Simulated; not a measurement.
**LaCuSeO at fixed geometry**

One self-consistent run on LaCuSeO (a database entry, slightly rescaled), nothing relaxed, to see whether it is a metal or has a gap, how the charge is shared and how far the cell is from equilibrium.

Program: an electronic-structure code. Level of theory: DFT, r2SCAN, with U_eff = 2.74 eV on Cu d, collinear spin, plane waves, PAW. These are calculated values, not measurements.

## Step 1: Geometry

Symmetry: P4/nmm, No. 129, tetragonal system. Conventional cell: a = 4.073 Å, b = 4.073 Å, c = 8.810 Å, α = 90.00°, β = 90.00°, γ = 90.00°. Cu (site symmetry -4m2) is surrounded by 4 Se at 2.53 Å and 4 Cu at 2.88 Å. Around La (site symmetry 4mm) lie 4 O at 2.38 Å. Se (site symmetry 4mm) is surrounded by 4 Cu at 2.53 Å. O (site symmetry -4m2) has 4 La at 2.38 Å as nearest neighbours.

Structure file:

```
CELL_PARAMETERS angstrom
4.07301 0.00000 0.00000
0.00000 4.07301 0.00000
0.00000 0.00000 8.81025
ATOMIC_POSITIONS crystal
Cu 0.25000 0.75000 0.50000
Cu 0.75000 0.25000 0.50000
La 0.25000 0.25000 0.13980
La 0.75000 0.75000 0.86020
Se 0.25000 0.25000 0.66980
Se 0.75000 0.75000 0.33020
O 0.25000 0.75000 0.00000
O 0.75000 0.25000 0.00000
```

The run starts from a saved solution of this cell (checkpoint.read), perhaps found on another mesh. That solution has no atom with a moment over 0.3 μB. Earlier runs from 6 starts met 2 states, and this was the lowest.

## Step 2: The run

Input file input.yaml:

```yaml
crystal:
  lattice:
    - [4.07301211, 0.0, 0.0]
    - [0.0, 4.07301211, 0.0]
    - [0.0, 0.0, 8.81024511]
  atoms:
    - { symbol: Cu, position: [0.25, 0.75, 0.5] }
    - { symbol: Cu, position: [0.75, 0.25, 0.5] }
    - { symbol: La, position: [0.25, 0.25, 0.1398] }
    - { symbol: La, position: [0.75, 0.75, 0.8602] }
    - { symbol: Se, position: [0.25, 0.25, 0.6698] }
    - { symbol: Se, position: [0.75, 0.75, 0.3302] }
    - { symbol: O, position: [0.25, 0.75, 0.0] }
    - { symbol: O, position: [0.75, 0.25, 0.0] }
kpoints:
  mp_grid: { grid: [6, 6, 3], shift: [0, 0, 0] }
  band_path:
    path:
      - [0.0, 0.0, 0.0]
      - [0.0, 0.5, 0.0]
      - [0.5, 0.5, 0.0]
      - [0.0, 0.0, 0.0]
      - [0.0, 0.0, 0.5]
      - [0.0, 0.5, 0.5]
      - [0.5, 0.5, 0.5]
      - [0.0, 0.0, 0.5]
      - [0.0, 0.5, 0.0]
      - [0.0, 0.5, 0.5]
      - [0.5, 0.5, 0.0]
    npoints: 6
magnetization:
  spin_polarized: true
scf:
  occupations: { method: fermi_dirac }
  lower_state_search: "off"
  max_iter: 200
hamiltonian:
  pseudopotentials: { kind: paw }
  xc: r2scan
  hubbard:
    projectors: all-electron-ortho-atomic
    sites: [{ species: Cu, l: d, u_eff: 2.74 }]
basis:
  ecutwfc: 500
  fft_grid_basis: typed
output:
  forces: true
  stress: true
  eigenvalues: true
  bader: true
  populations: true
  elf: true
  write_potential: true
  volumetric_format: npy
  dos:
    e_range: [-12, 8]
    de: 0.05
    projected: { site_lists: { Cu: [Cu], La: [La], O: [O], Se: [Se] } }
checkpoint:
  read: saved_state
```

What does the calculation give? Wanted: largest force; pressure; gap; Bader charges; moments.

The runs gave:

| quantity | value |
| --- | --- |
| largest force | 0.129 eV/Å on Se |
| pressure | -0.4 GPa |
| gap (mesh and path) | 2.19 eV, direct |
| Bader charges | Cu +0.33, La +2.04, Se -1.03, O -1.34 e |
| moments | none |

In words: It is gapped: 2.19 eV, direct at the points sampled; within 0.7 eV of the edges the states project mainly on Se p (55 %) and Cu d (33 %) below and La d (38 %), La f (26 %) and Cu s (12 %) above. No moment forms. At -0.4 GPa the volume is near equilibrium. La loses most charge (+2.04 e on average) and O gains most (-1.34 e).

Against the measured gap of LaCuSeO, 2.82 eV (quoted in “Optimizing accuracy and efficacy in data-driven materials discovery for the solar production of hydrogen”, 2021, arxiv:2102.01154), the calculated 2.19 eV is off by -22.5 %. The calculation is for zero temperature, without spin-orbit coupling, at a pressure of -0.4 GPa, and reads a Kohn-Sham gap on the points sampled.

Limits of this run: an input typed no starting moments.

**Sources of the measured values.**

From “Optimizing accuracy and efficacy in data-driven materials discovery for the solar production of hydrogen”, 2021, arxiv:2102.01154, for a bulk crystal of LaCuSeO: band gap 2.82 eV.

Time and hardware: the run behind this (8 atoms in its input) took 70 s (wall time) on one thread (processor not recorded). The program was a development build.
